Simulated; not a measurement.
# Nb₂O₅: two normal modes frozen in

How does the energy of Nb2O5 (C2/m, No. 12; 7 atoms in the cell) change over two coordinates at once? A grid of runs gives the map.

Method: DFT PBEsol, scalar-relativistic, plane waves, PAW.

27 further runs of the same task are left out: 27 set aside as unsound or not needed.

### 1 The system as given

It takes space group C2/m (No. 12, monoclinic). Conventional cell: a = 13.007 Å, b = 3.859 Å, c = 4.019 Å, α = 90.00°, β = 90.84°, γ = 90.00°. Nb (site symmetry m) is surrounded by 6 O at 1.80 to 2.22 Å. Around O (site symmetry m) lie 2 Nb at 1.80 to 2.22 Å. Around O (site symmetry 2/m) lie 2 Nb at 1.92 Å. O (site symmetry m) has 3 Nb at 2.01 to 2.21 Å as nearest neighbours.

Structure file:

```
CELL_PARAMETERS angstrom
6.50374 -1.92941 0.00000
6.50374 1.92941 0.00000
-0.05884 0.00000 4.01819
ATOMIC_POSITIONS crystal
Nb 0.85348 0.85348 0.93194
Nb 0.14652 0.14652 0.06806
O 0.85096 0.85096 0.48437
O 0.14904 0.14904 0.51563
O 0.00000 0.00000 0.00000
O 0.68510 0.68510 0.00543
O 0.31490 0.31490 0.99457
```

Source of the structure: the Materials Project (structure only).

### 2 Quick check of gap, pressure and forces

The input, input.yaml:

```yaml
crystal:
  lattice:
    - [6.50374274, -1.9294121456, 0.0]
    - [6.50374274, 1.9294121456, 0.0]
    - [-0.0588419204, 0.0, 4.0181868313]
  atoms:
    - { symbol: Nb, position: [0.85347898, 0.85347898, 0.93193928] }
    - { symbol: Nb, position: [0.14652102, 0.14652102, 0.06806072] }
    - { symbol: O, position: [0.850962, 0.850962, 0.48437345] }
    - { symbol: O, position: [0.149038, 0.149038, 0.51562655] }
    - { symbol: O, position: [0.0, 0.0, 0.0] }
    - { symbol: O, position: [0.68510162, 0.68510162, 0.00543203] }
    - { symbol: O, position: [0.31489838, 0.31489838, 0.99456797] }
basis:
  ecutwfc: 520.0
kpoints:
  mp_grid: { grid: [6, 6, 4] }
hamiltonian:
  xc: pbesol
  pseudopotentials: { kind: paw, paw: { folder: soft_1 } }
scf:
  occupations: { method: gaussian, width: 0.1 }
output:
  forces: true
  stress: true
  eigenvalues: true
```

Run with:

```
$ dft run input.yaml --threads 4 --pin off --max-ram 8192MiB --backend cpu --events-out ev --progress --plain --runs-dir out
```

Log, shortened:

```text
[...]
SCF converged after 11 iterations
Free energy (F): -11801.219336 eV
[...]
E sigma→0 (E₀):  -11801.219336 eV
Fermi energy:    6.962247 eV
[...]
--- Forces (eV/Å), atoms counted from 1 ---
  atom   1  Nb     0.00554495     0.00000000    -0.35027924
  atom   2  Nb    -0.00554495     0.00000000     0.35027924
  atom   3  O      0.02373731     0.00000000     0.63985102
  atom   4  O     -0.02373731     0.00000000    -0.63985102
  atom   5  O      0.00000000     0.00000000     0.00000000
  atom   6  O      0.01018526     0.00000000     0.07066329
  atom   7  O     -0.01018526     0.00000000    -0.07066329
[...]
--- Stress (GPa, compression-positive) ---
       -6.540546       0.000000       0.026704
        0.000000      -5.975273       0.000000
        0.026704       0.000000      -7.734702
  P = ⅓ Tr σ = -6.7502 GPa (-67.502 kbar)
--- Band table (eV; the first three rows and the last of 47) ---
[...]
```

Run time: 3.6 s. Hardware: 4 threads of Arm Neoverse V2, shared host; peak memory 0.54 GiB.

Read-out: pressure -6.8 GPa, largest force 0.64 eV/Å, gap on this mesh 2.14 eV. With stress or forces this large, a rough relaxation on a coarse mesh goes ahead of the careful one.

### 3 A loose first relaxation

input.yaml: that of step 2 with these lines changed.

```diff
@@ -16,3 +16,3 @@
 kpoints:
-  mp_grid: { grid: [6, 6, 4] }
+  mp_grid: { grid: [6, 6, 6] }
 hamiltonian:
@@ -26 +26,6 @@
   eigenvalues: true
+relax:
+  adjacent_minimum: "off"
+  f_tol: 0.05
+  max_steps: 80
+  cell: { stress_tol: 0.5 }
```

Run with:

```
$ dft run input.yaml --threads 4 --pin off --max-ram 8192MiB --backend cpu --events-out ev --progress --plain --runs-dir out
```

Log:

```text
Warning: <dir> the record states the generating functional pbe (its physics header spells it `PBE`), which answers neither for hamiltonian.xc's functional nor for the pbesol family's — results may be inconsistent (PPs are generated against a specific XC)
Warning: <dir> the record states the generating functional pbe (its physics header spells it `PBE`), which answers neither for hamiltonian.xc's functional nor for the pbesol family's — results may be inconsistent (PPs are generated against a specific XC)
Warning: RAYON_NUM_THREADS=4 ignored (pool sized by the plan → 4); use --threads N
Engine: dft, aarch64-unknown-linux-gnu
Pseudopotentials: kind: paw
Pseudopotential: Nb, paw, valence charge 13, recommended cutoff 420 eV (normal), <dir>
Pseudopotential: O, paw, valence charge 6, recommended cutoff 420 eV (normal), <dir>
Functional definition: PBEsol
  exchange = pbesol_x
  correlation = pbesol_c
Crystal: 7 atoms, lattice volume = 100.844 Å³
Basis set: ecut = 520 eV, 2737 PW (Γ), exchange–correlation on 108×108×60 points (8 copies of the dense FFT grid, shifted against one another)
Bands: 35, of which v1, the nominal top of the filled ones, is band 28 counted from 1 (27 counted from 0)
Symmetry: 4 space group operations
Space group: C2/m (ITA 12), of the structure as read, at distance tolerance 4.7e-5 Å
k-points: 68 of 216
Non-local potential: Nb, projectors of the file, l = 0: 3, l = 1: 2, l = 2: 2, l = 3: 1
Non-local potential: O, projectors of the file, l = 0: 2, l = 1: 2, l = 2: 1
PAW form: soft (Blöchl's): semilocal exchange-correlation on the pseudo side does not see the compensation charge
PAW frozen core: Nb, regenerated for the run's functional, and the local potential with it (the file was generated under x = pbe(κ = 0.804, μ = 0.2195149727645171), c = pbe(β = 0.06672455060314922))
PAW frozen core: O, regenerated for the run's functional, and the local potential with it (the file was generated under x = pbe(κ = 0.804, μ = 0.2195149727645171), c = pbe(β = 0.06672455060314922))
PAW one-centre angular grid: Nb, 590 points (default); XC on 64 Gauss nodes
PAW one-centre angular grid: O, 110 points (default); XC on 64 Gauss nodes
Initial density: superposition of atomic densities (chi_scale 0.1, normalization cell, long waves kept (reshape's long-wave potential 0.03 eV rms))
Initial wavefunctions: pseudopotential atomic-orbital guess
Functional: x = pbesol(κ = 0.804, μ = 0.12345679012345678), c = pbesol(β = 0.046)
SCF iter   1: F=—  HF=-11802.625907 eV  |F-HF|=—  |Δ(HF+E_count)|=         —  Δρ=8.45e-2  dr2=7.54e0  ethr=3.10e-3  ⟨swp⟩=5.9  Hψ=9491  notcnv=0
preconditioner: auto → Resta (q_TF=auto, 2.474 Å⁻¹)  ε∞=5.2  [insulator: Δε(μ)=3.464 eV  Ē_g=11.417 eV  σ=0.100 eV  W_gap=1.00  n_scr=28 (ndim 8)  ℏωp=23.4 eV  f_vac=0.097  D(μ)=0.00/eV (n_scr^D=0)  ε∞_Penn≈5.2]
SCF iter   2: F=—  HF=-11801.385858 eV  |F-HF|=—  |Δ(HF+E_count)|=    1.24e0  Δρ=4.80e-2  dr2=1.10e0  ethr=3.10e-3  ⟨swp⟩=2.8  Hψ=4836  notcnv=0  defer=90
SCF iter   3: F=—  HF=-11801.242137 eV  |F-HF|=—  |Δ(HF+E_count)|=   1.44e-1  Δρ=2.16e-2  dr2=3.17e-1  ethr=1.96e-3  ⟨swp⟩=2.0  Hψ=3690  notcnv=0  defer=90
SCF iter   4: F=—  HF=-11801.241509 eV  |F-HF|=—  |Δ(HF+E_count)|=   6.28e-4  Δρ=1.27e-2  dr2=1.39e-1  ethr=5.67e-4  ⟨swp⟩=2.7  Hψ=4206  notcnv=0  defer=88
SCF iter   5: F=—  HF=-11801.224316 eV  |F-HF|=—  |Δ(HF+E_count)|=   1.72e-2  Δρ=2.47e-3  dr2=1.15e-2  ethr=2.49e-4  ⟨swp⟩=2.0  Hψ=3660  notcnv=0  defer=88
SCF iter   6: F=—  HF=-11801.230877 eV  |F-HF|=—  |Δ(HF+E_count)|=   6.56e-3  Δρ=1.43e-3  dr2=2.57e-3  ethr=2.06e-5  ⟨swp⟩=2.1  Hψ=3315  notcnv=0  defer=88
SCF iter   7: F=—  HF=-11801.232057 eV  |F-HF|=—  |Δ(HF+E_count)|=   1.18e-3  Δρ=7.57e-4  dr2=7.05e-4  ethr=4.59e-6  ⟨swp⟩=2.0  Hψ=3524  notcnv=0  defer=88
SCF iter   8: F=—  HF=-11801.232413 eV  |F-HF|=—  |Δ(HF+E_count)|=   3.56e-4  Δρ=2.64e-4  dr2=7.81e-5  ethr=1.26e-6  ⟨swp⟩=2.0  Hψ=3319  notcnv=0  defer=88
SCF iter   9: F=—  HF=-11801.232505 eV  |F-HF|=—  |Δ(HF+E_count)|=   9.21e-5  Δρ=8.95e-5  dr2=1.10e-5  ethr=1.40e-7  ⟨swp⟩=2.0  Hψ=3428  notcnv=0  defer=88
SCF iter  10: F=—  HF=-11801.232541 eV  |F-HF|=—  |Δ(HF+E_count)|=   3.62e-5  Δρ=1.36e-5  dr2=2.59e-7  ethr=1.96e-8  ⟨swp⟩=2.0  Hψ=3482  notcnv=0  defer=88
SCF iter  11: F=-11801.232543 eV  HF=-11801.232543 eV  |F-HF|=3.71e-8  |Δ(HF+E_count)|=   1.46e-6  Δρ=3.30e-6  dr2=1.36e-8  ethr=1.79e-10  ⟨swp⟩=11.1  Hψ=10850  notcnv=0
SCF 1 converged in 11 iterations: F = -11801.232543 eV  dr2 = 1.36e-8
relax step   1: F+E_penalty+E_count = -11801.23254256 eV  Δ(F+E_penalty+E_count) = +0.000e0 eV  max|allowed force component| = 6.151e-1 eV/Å  Δτ_max = 0.0000 Å  P = -6.772 GPa  Ω = 100.844 Å³  (11 SCF iters, dr2 threshold 1.00e-7 eV, accepted)
Crystal: 7 atoms, lattice volume = 97.153 Å³
Basis set: ecut = 520 eV, 2619 PW (Γ), exchange–correlation on 108×108×60 points (8 copies of the dense FFT grid, shifted against one another)
Initial density: handed on by an earlier stage of this run
Initial wavefunctions: those handed on with the density
iter 1 solved again at ethr=6.29e-5 eV; its pass at ethr=3.10e-3 eV (dr2=3.52e-2 eV) is discarded
SCF iter   1: F=—  HF=-11801.318044 eV  |F-HF|=—  |Δ(HF+E_count)|=         —  Δρ=6.87e-3  dr2=3.52e-2  ethr=6.29e-5  ⟨swp⟩=1.0  Hψ=12519  notcnv=0
preconditioner: auto → Resta (q_TF=auto, 2.489 Å⁻¹)  ε∞=5.9  [insulator: Δε(μ)=2.267 eV  Ē_g=10.778 eV  σ=0.100 eV  W_gap=1.00  n_scr=26 (ndim 8)  ℏωp=23.8 eV  f_vac=0.153  D(μ)=0.00/eV (n_scr^D=0)  ε∞_Penn≈5.9]
SCF iter   2: F=—  HF=-11801.310188 eV  |F-HF|=—  |Δ(HF+E_count)|=   7.86e-3  Δρ=2.56e-3  dr2=6.95e-3  ethr=6.29e-5  ⟨swp⟩=2.0  Hψ=3750  notcnv=0
SCF iter   3: F=—  HF=-11801.309047 eV  |F-HF|=—  |Δ(HF+E_count)|=   1.14e-3  Δρ=1.26e-3  dr2=1.79e-3  ethr=1.24e-5  ⟨swp⟩=2.1  Hψ=2898  notcnv=0
SCF iter   4: F=—  HF=-11801.308829 eV  |F-HF|=—  |Δ(HF+E_count)|=   2.18e-4  Δρ=5.34e-4  dr2=3.78e-4  ethr=3.20e-6  ⟨swp⟩=2.0  Hψ=3543  notcnv=0
SCF iter   5: F=—  HF=-11801.308734 eV  |F-HF|=—  |Δ(HF+E_count)|=   9.47e-5  Δρ=2.43e-4  dr2=8.93e-5  ethr=6.76e-7  ⟨swp⟩=2.0  Hψ=3484  notcnv=0
SCF iter   6: F=—  HF=-11801.308810 eV  |F-HF|=—  |Δ(HF+E_count)|=   7.62e-5  Δρ=7.50e-5  dr2=9.80e-6  ethr=1.59e-7  ⟨swp⟩=2.0  Hψ=3272  notcnv=0
SCF iter   7: F=—  HF=-11801.308838 eV  |F-HF|=—  |Δ(HF+E_count)|=   2.75e-5  Δρ=8.07e-5  dr2=6.27e-6  ethr=1.75e-8  ⟨swp⟩=2.0  Hψ=3679  notcnv=0
SCF iter   8: F=-11801.308840 eV  HF=-11801.308839 eV  |F-HF|=1.24e-6  |Δ(HF+E_count)|=   1.41e-6  Δρ=1.61e-5  dr2=2.76e-7  ethr=1.25e-9  ⟨swp⟩=3.7  Hψ=9754  notcnv=0
SCF 2 converged in 8 iterations: F = -11801.308840 eV  dr2 = 2.76e-7
relax step   2: F+E_penalty+E_count = -11801.30884045 eV  Δ(F+E_penalty+E_count) = -7.630e-2 eV  max|allowed force component| = 8.263e-2 eV/Å  Δτ_max = 0.0110 Å  P = +0.483 GPa  Ω = 97.153 Å³  energy of the carried Pulay correction = +2.480e-4 eV  (8 SCF iters, dr2 threshold 7.00e-7 eV, accepted)
Crystal: 7 atoms, lattice volume = 97.420 Å³
Basis set: ecut = 520 eV, 2631 PW (Γ), exchange–correlation on 108×108×60 points (8 copies of the dense FFT grid, shifted against one another)
iter 1 solved again at ethr=8.76e-7 eV; its pass at ethr=3.10e-3 eV (dr2=4.90e-4 eV) is discarded
SCF iter   1: F=—  HF=-11801.309569 eV  |F-HF|=—  |Δ(HF+E_count)|=         —  Δρ=8.87e-4  dr2=4.05e-4  ethr=8.76e-7  ⟨swp⟩=2.0  Hψ=11861  notcnv=0
preconditioner: auto → Resta (q_TF=auto, 2.488 Å⁻¹)  ε∞=5.9  [insulator: Δε(μ)=2.213 eV  Ē_g=10.735 eV  σ=0.100 eV  W_gap=1.00  n_scr=26 (ndim 8)  ℏωp=23.8 eV  f_vac=0.160  D(μ)=0.00/eV (n_scr^D=0)  ε∞_Penn≈5.9]
SCF iter   2: F=—  HF=-11801.309530 eV  |F-HF|=—  |Δ(HF+E_count)|=   3.86e-5  Δρ=3.96e-4  dr2=8.78e-5  ethr=7.23e-7  ⟨swp⟩=2.0  Hψ=3547  notcnv=0
SCF iter   3: F=—  HF=-11801.309519 eV  |F-HF|=—  |Δ(HF+E_count)|=   1.07e-5  Δρ=2.11e-4  dr2=2.39e-5  ethr=1.57e-7  ⟨swp⟩=2.5  Hψ=3325  notcnv=0
SCF iter   4: F=—  HF=-11801.309517 eV  |F-HF|=—  |Δ(HF+E_count)|=   2.46e-6  Δρ=4.42e-5  dr2=1.94e-6  ethr=4.27e-8  ⟨swp⟩=2.0  Hψ=3529  notcnv=0
SCF iter   5: F=-11801.309517 eV  HF=-11801.309517 eV  |F-HF|=1.54e-8  |Δ(HF+E_count)|=   1.57e-7  Δρ=2.43e-5  dr2=5.87e-7  ethr=1.25e-9  ⟨swp⟩=5.9  Hψ=9601  notcnv=0
SCF 3 converged in 5 iterations: F = -11801.309517 eV  dr2 = 5.87e-7
relax step   3: F+E_penalty+E_count = -11801.30951718 eV  Δ(F+E_penalty+E_count) = -6.767e-4 eV  max|allowed force component| = 4.889e-2 eV/Å  Δτ_max = 0.0038 Å  P = -0.021 GPa  Ω = 97.420 Å³  energy of the carried Pulay correction = +2.297e-4 eV  (5 SCF iters, dr2 threshold 7.00e-7 eV, accepted)
Basis set: ecut = 520 eV, 2631 PW (Γ), exchange–correlation on 100×100×60 points (8 copies of the dense FFT grid, shifted against one another)
Initial wavefunctions: pseudopotential atomic-orbital guess (no wavefunctions were taken with the density)
iter 1 solved again at ethr=4.96e-8 eV; its pass at ethr=3.10e-3 eV (dr2=2.77e-5 eV) is discarded
SCF iter   1: F=—  HF=-11801.309200 eV  |F-HF|=—  |Δ(HF+E_count)|=         —  Δρ=4.09e-5  dr2=7.10e-7  ethr=4.96e-8  ⟨swp⟩=4.1  Hψ=17166  notcnv=0
preconditioner: auto → Resta (q_TF=auto, 2.488 Å⁻¹)  ε∞=5.9  [insulator: Δε(μ)=2.218 eV  Ē_g=10.737 eV  σ=0.100 eV  W_gap=1.00  n_scr=26 (ndim 8)  ℏωp=23.8 eV  f_vac=0.158  D(μ)=0.00/eV (n_scr^D=0)  ε∞_Penn≈5.9]
SCF iter   2: F=—  HF=-11801.309237 eV  |F-HF|=—  |Δ(HF+E_count)|=   3.71e-5  Δρ=2.05e-5  dr2=2.33e-7  ethr=1.27e-9  ⟨swp⟩=2.0  Hψ=4103  notcnv=0
SCF iter   3: F=—  HF=-11801.309237 eV  |F-HF|=—  |Δ(HF+E_count)|=   1.02e-7  Δρ=1.05e-5  dr2=9.98e-8  ethr=4.15e-10  ⟨swp⟩=2.3  Hψ=3622  notcnv=0
SCF iter   4: F=—  HF=-11801.309237 eV  |F-HF|=—  |Δ(HF+E_count)|=   9.57e-8  Δρ=4.46e-6  dr2=2.10e-8  ethr=1.78e-10  ⟨swp⟩=2.0  Hψ=3544  notcnv=0
SCF iter   5: F=—  HF=-11801.309237 eV  |F-HF|=—  |Δ(HF+E_count)|=   1.20e-8  Δρ=3.04e-6  dr2=8.19e-9  ethr=1.25e-11  ⟨swp⟩=5.5  Hψ=8711  notcnv=0
SCF iter   6: F=-11801.309237 eV  HF=-11801.309237 eV  |F-HF|=1.92e-9  |Δ(HF+E_count)|=   5.31e-9  Δρ=7.80e-7  dr2=7.99e-10  ethr=1.25e-11  ⟨swp⟩=4.0  Hψ=7395  notcnv=0
SCF 4 converged in 6 iterations: F = -11801.309237 eV  dr2 = 7.99e-10
relax step   4: F+E_penalty+E_count = -11801.30923698 eV  Δ(F+E_penalty+E_count) = +2.802e-4 eV  max|allowed force component| = 4.916e-2 eV/Å  Δτ_max = 0.0000 Å  P = -0.016 GPa  Ω = 97.420 Å³  stress off target by 7.41e-2 GPa  SCF on the basis re-selected at this cell (its energy is not comparable with the rows above)  (6 SCF iters)
basis re-selected at this cell: Δ(F+E_penalty+E_count) = +2.802e-4 eV, ΔP = +0.005 GPa vs the last step (what re-selecting the basis moved, of the pressure what is left beyond the Pulay correction that the steps carried, after the strain that the cell walked since its last selection, with what the two solves' SCF thresholds leave and, on support functions, any second-order correction that the steps lacked; it is no measure of the basis error at this ecutwfc). The dense FFT grid was sized anew with the basis: this SCF ran on 50×50×30 points, the steps before it on 54×54×30, so part of this shift can come from that change (see relax.cell in the input reference). This SCF's stress stands 7.41e-2 GPa from its target on what of the cell is left free (relax.cell.stress_tol is 5.00e-1 GPa) and its largest allowed force component is 4.92e-2 eV/Å (relax.f_tol is 5.00e-2 eV/Å): within both
SCF converged after 6 iterations
Free energy (F): -11801.309237 eV
Harris-Foulkes:  -11801.309237 eV  (|F-HF|=1.92e-9)
Internal energy: -11801.309237 eV  (E = F + TS)
E sigma→0 (E₀):  -11801.309237 eV
Fermi energy:    7.421416 eV
--- Per-component energies (eV) ---
  E_band       = -482.282786
  E_kinetic    = 1583.351947
  E_local      = -4613.913795  (includes V_loc(G=0)·N_el)
  E_nonlocal   = 446.241781
  E_hartree    = 1701.344088
  E_xc         = -680.953323
  E_vxc        = -851.030331  (∫ρ·V_xc dr)
  E_paw        = -6833.954069  (= ΣΔE_a)
  E_vpaw       = -449.622752  (= ΣTr[D̂ρ^β])
  E_aug_tail   = 0.001074  (compensation charges beyond the density's cutoff)
  E_ewald      = -3403.980798
  E_core_change = 0.553859  (= ΣΔE_core)
  E_smearing   = -0.000000  (= −TS)
  E_closure    = 0.000000  (closes the sum)
  Σ components = -11801.309237   (vs F -11801.309237, Δ=0.00e0)
--- Forces (eV/Å), atoms counted from 1 ---
  atom   1  Nb     0.00864826     0.00000000     0.04915768
  atom   2  Nb    -0.00864826     0.00000000    -0.04915768
  atom   3  O      0.00018480     0.00000000    -0.03770657
  atom   4  O     -0.00018480     0.00000000     0.03770657
  atom   5  O      0.00000000     0.00000000     0.00000000
  atom   6  O     -0.01050926     0.00000000     0.00781779
  atom   7  O      0.01050926     0.00000000    -0.00781779
  max |Σ_I F_I| component: 6.94e-18 eV/Å
--- Stress (GPa, compression-positive) ---
        0.063029       0.000000       0.002972
        0.000000      -0.074129       0.000000
        0.002972       0.000000      -0.035865
  P = ⅓ Tr σ = -0.0157 GPa (-0.157 kbar)
--- Band table (eV; the first three rows and the last of 68) ---
  k-point 0: bands = ["-48.2666", "-48.2413", "-24.7239", "-24.5148", "-24.4981", "-24.4591", "-24.3783", "-24.3672", "-11.4464", "-10.8550", "-10.1146", "-10.0291", "-10.0234", "1.6426", "1.7212", "1.8856", "3.3858", "3.4772", "3.9762", "4.2484", "4.3492", "4.5634", "4.8300", "4.8521", "5.1191", "5.3045", "5.3729", "5.6209", "8.7855", "9.1048", "9.4359", "10.7208", "10.8758", "11.5879", "11.8046"]
  k-point 1: bands = ["-48.2661", "-48.2409", "-24.7223", "-24.5492", "-24.5309", "-24.4577", "-24.3770", "-24.3670", "-11.4181", "-10.8465", "-10.0451", "-9.8566", "-9.7587", "1.6262", "1.7070", "1.8291", "2.7719", "3.3956", "3.4717", "3.9903", "4.1319", "4.3132", "4.6617", "4.8297", "4.9688", "5.0380", "5.0475", "5.4867", "9.2046", "9.6213", "9.9484", "10.9478", "11.0140", "11.6038", "12.1842"]
  k-point 2: bands = ["-48.2652", "-48.2401", "-24.7196", "-24.6172", "-24.5953", "-24.4549", "-24.3746", "-24.3659", "-11.3760", "-10.8334", "-10.0336", "-9.3115", "-9.1718", "1.3786", "1.6746", "1.6816", "2.0262", "2.1627", "2.6154", "3.3856", "3.7033", "4.1864", "4.2560", "4.4067", "4.5908", "5.0142", "5.1270", "5.9342", "9.7785", "10.5770", "10.8948", "11.4652", "11.5941", "11.6875", "12.9757"]
  k-point 67: bands = ["-48.2631", "-48.2414", "-24.6575", "-24.6515", "-24.5761", "-24.4825", "-24.4582", "-24.3686", "-11.2128", "-10.8666", "-10.1270", "-8.9801", "-8.8567", "0.7794", "1.1457", "1.2883", "1.5077", "2.3826", "2.6346", "3.2594", "3.7686", "3.8148", "3.9264", "4.6760", "4.7786", "4.7878", "5.2394", "6.1931", "9.7104", "11.0037", "11.1938", "11.5508", "11.7944", "12.0911", "12.1341"]
--- Relaxed structure (3 steps of the walk, 3 accepted, 1 SCFs on fresh bases) ---
  F+E_penalty+E_count = -11801.30923698 eV   max|allowed force component| = 4.916e-2 eV/Å   (the final SCF, on the basis selected at the relaxed cell)
  cell:  # Å, volume = 97.4200 Å³
    - [6.42482010573175, -1.9107848222611064, 0.0083594318594301]
    - [6.42482010573175, 1.9107848222611064, 0.0083594318594301]
    - [-0.05296319488662239, 0.0, 3.967692361323015]
  atoms:
    - { symbol: Nb, position: [0.8532414530463934, 0.8532414530463934, 0.9351081123128462] }
    - { symbol: Nb, position: [0.14675854695360677, 0.14675854695360677, 0.06489188768715401] }
    - { symbol: O, position: [0.8510946236499313, 0.8510946236499313, 0.4865546433744468] }
    - { symbol: O, position: [0.14890537635006879, 0.14890537635006879, 0.5134453566255534] }
    - { symbol: O, position: [4.762981281168768e-21, 4.762981281168768e-21, 0.0] }
    - { symbol: O, position: [0.6848537413471958, 0.6848537413471958, 0.003915662496449673] }
    - { symbol: O, position: [0.3151462586528044, 0.3151462586528044, 0.9960843375035504] }
```

It took 17 s on 4 threads of Arm Neoverse V2, shared host; peak memory 0.62 GiB.

The steps of the relaxation:

| step | E - E(step 1) (eV/cell) | largest force component (eV/Å) | pressure (GPa) | volume (Å³) |
| --- | --- | --- | --- | --- |
| 1 | 0.0000 | 0.6151 | -6.77 | 100.84 |
| 2 | -0.0763 | 0.0826 | 0.48 | 97.15 |
| 3 | -0.0770 | 0.0489 | -0.02 | 97.42 |
| 4 | -0.0767 | 0.0492 | -0.02 | 97.42 |

Step 1 is the start. Step 4 repeats the geometry before it on a plane-wave basis chosen anew for that cell, so its energy need not be comparable with the rows above.

Lengths and angles in the start's conventional setting:

|  | before | after | change |
| --- | --- | --- | --- |
| a (Å) | 13.007 | 12.850 | -1.2 % |
| b (Å) | 3.859 | 3.822 | -1.0 % |
| c (Å) | 4.019 | 3.968 | -1.3 % |
| β (°) | 90.84 | 90.69 | -0.2 % |
| volume (Å³/atom) | 14.41 | 13.92 | -3.4 % |
| shortest distance (Å) | 1.798 | 1.780 | -1.0 % |
| space group (0.01 Å) | C2/m | C2/m | same |

The run keeps the 4 symmetry operations of the start, so it could not have lowered the symmetry.

(Continued in part 2 of 4.)
